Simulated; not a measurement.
# Mn⁺ in [Ar] 3d5 4s1: an all-electron calculation

Aim: the levels, the sizes of the orbitals and the parts of the energy of the manganese ion Mn+.

Program: a radial shooting solver on a logarithmic mesh, Libxc functionals. Level of theory: scalar-relativistic Kohn-Sham, PBE, spin-polarised, spherical densities, finite nucleus; open shells are filled with parallel spins first. These are calculated values, not measurements, unless marked.

**What was measured.**

NIST reports: ionisation energy of Mn⁺ 15.64 eV.

How close the calculation comes is told below.

### Step 1. The system

```
element            : manganese (Z = 25)
charge             : +1
electrons          : 24
configuration      : [Ar] 3d5 4s1
nuclear rms radius : 3.7057 fm
```

Outer shells as boxes (Hund's rule):

Mn⁺
```
[Ar] core
3d [↑ ][↑ ][↑ ][↑ ][↑ ]
4s [↑ ]
```

In the logs a row gives level, spin channel, occupation and eigenvalue; Etot, Ekin, Encl (electron-nucleus), Eh (Hartree) and Exc are energies, all in hartree; err is the last residual, it the number of iterations.

### Step 2. The calculation

Settings of this run:

```text
Z 25
configuration [Ar] 3d5 4s1 4p0 5s0
relativity scalar-relativistic
functional pbe,pbe
spin polarised
nucleus finite rms 3.7057 fm
c 137.035999084
```

Launch:

```sh
> python run_ks.py task.json out
```

All runs below come from this command, one after another.

The program printed:

```text
1s      1   1.0000        -236.54277742
2s      1   1.0000         -27.63139407
2p      1   3.0000         -23.44265069
3s      1   1.0000          -3.51306007
3p      1   3.0000          -2.36353943
3d      1   5.0000          -0.60095674
4s      1   1.0000          -0.46367095
4p      1   0.0000          -0.28315948
5s      1   0.0000          -0.12888039
1s      2   1.0000        -236.54197963
2s      2   1.0000         -27.55389844
2p      2   3.0000         -23.38350904
3s      2   1.0000          -3.31807704
3p      2   3.0000          -2.17110725
3d      2   0.0000          -0.41945466
4s      2   0.0000          -0.34329173
4p      2   0.0000          -0.17528848
5s      2   0.0000          -0.08988862
Etot -1158.2295068414237
Ekin 1171.0445586771846
Encl -2758.2876897509796
Eh 481.04943002483446
Exc -52.03580579246321
err 2.9196296023825486e-09
it 16
```

Residual by iteration: 2.4e+00, 1.3e+00, 3.2e-01, 1.9e-01, 8.8e-02, 3.2e-03, 2.7e-03, 4.2e-04, 2.5e-04, 1.2e-04, 2.4e-06, 1.2e-06, 1.0e-07, 9.2e-08, 2.9e-09, 2.9e-09.

### Step 3. Radial structure

Sizes of the orbitals, from the radial functions (bohr):

```csv
level,occupation,energy (eV),<r>,outermost maximum (interpolated),90 % within,nodes
1s up,1,-6436.7,0.06090,0.0399,0.109,0
1s down,1,-6436.6,0.06090,0.0399,0.109,0
2s up,1,-751.89,0.2797,0.233,0.434,1
2s down,1,-749.78,0.2791,0.232,0.433,1
2p up,3,-637.91,0.2474,0.188,0.406,0
2p down,3,-636.30,0.2468,0.188,0.404,0
3s up,1,-95.595,0.8516,0.736,1.28,2
3s down,1,-90.289,0.8539,0.737,1.28,2
3p up,3,-64.315,0.9039,0.752,1.39,1
3p down,3,-59.079,0.9085,0.754,1.40,1
3d up,5,-16.353,1.169,0.760,2.03,0
4s up,1,-12.617,2.744,2.33,4.09,3
3d down,0,-11.414,1.224,0.770,2.16,0
4p up,0,-7.705,3.440,2.86,5.20,2
```

The radial density on a logarithmic grid:

```csv
r (bohr),4πr²ρ (e/bohr)
0.00201,0.5416
0.00302,1.148
0.00458,2.407
0.00689,4.783
0.0104,9.075
0.0157,15.57
0.0238,23.63
0.0358,29.44
0.0543,28.66
0.0817,23.72
0.124,25.91
0.186,33.08
0.282,24.99
0.424,12.16
0.643,14.38
0.967,12.01
1.47,4.208
2.21,1.229
3.34,0.3616
5.03,0.04388
```

Electron localisation function: r (bohr), ELF and a bar.

```
  0.00201  1.00 ##############################
  0.00302  1.00 ##############################
  0.00458  1.00 ##############################
  0.00689  1.00 ##############################
   0.0104  1.00 ##############################
   0.0157  1.00 ##############################
   0.0238  1.00 ##############################
   0.0358  0.98 #############################
   0.0543  0.83 #########################
   0.0817  0.34 ##########
    0.124  0.40 ############
    0.186  0.79 ########################
    0.282  0.75 ######################
    0.424  0.17 #####
    0.643  0.65 ####################
    0.967  0.78 #######################
     1.47  0.44 #############
     2.21  0.28 ########
     3.34  0.48 ##############
     5.03  0.43 #############
```

Slater integrals of the outer shells (eV):

```csv
integral,shells,value
F0,"4s, 4s",8.943
F0,"4s, 3d",11.179
G2,"4s, 3d",1.550
F0,"4s, 3p",11.501
G1,"4s, 3p",0.720
F0,"4s, 3s",11.558
G0,"4s, 3s",0.510
F0,"4s, 4p",7.873
G1,"4s, 4p",5.062
F0,"3d, 3d",21.745
```

X-ray form factor f at sin θ/λ (1/Å): 0.05: 23.54, 0.15: 20.76, 0.25: 17.39, 0.4: 13.04, 0.6: 9.27, 1: 6.35, 1.5: 4.48.

### Step 4. Results

| quantity | value |
| --- | --- |
| total energy | -1158.22951 hartree |
| exchange-correlation share of it | 4.49 % |
| −T/E | 1.0111 |
| highest occupied level | 4s up, -12.617 eV |
| most extended occupied level | 4s up, <r> = 2.74 bohr |
| radius at density 0.001 e/bohr³ | 3.89 bohr |
| maxima of the radial density | 3 |
| ionisation energy, NIST | 15.640 (exp.) eV |

The radial density shows 3 maxima for 4 occupied principal shells; where shells overlap, one shows as a shoulder or not at all. Relativity lifts −T/E to 1.011. Minus the highest eigenvalue, 12.617 eV, is 81 % of the tabulated ionisation energy (15.640 eV); the potential of a semilocal functional falls off too fast, so its top eigenvalue is too shallow. Open shells are spherical and high-spin; term and fine-structure splittings are not resolved.

Timing: the run behind this took 0.15 s of wall time on one thread (processor not recorded).
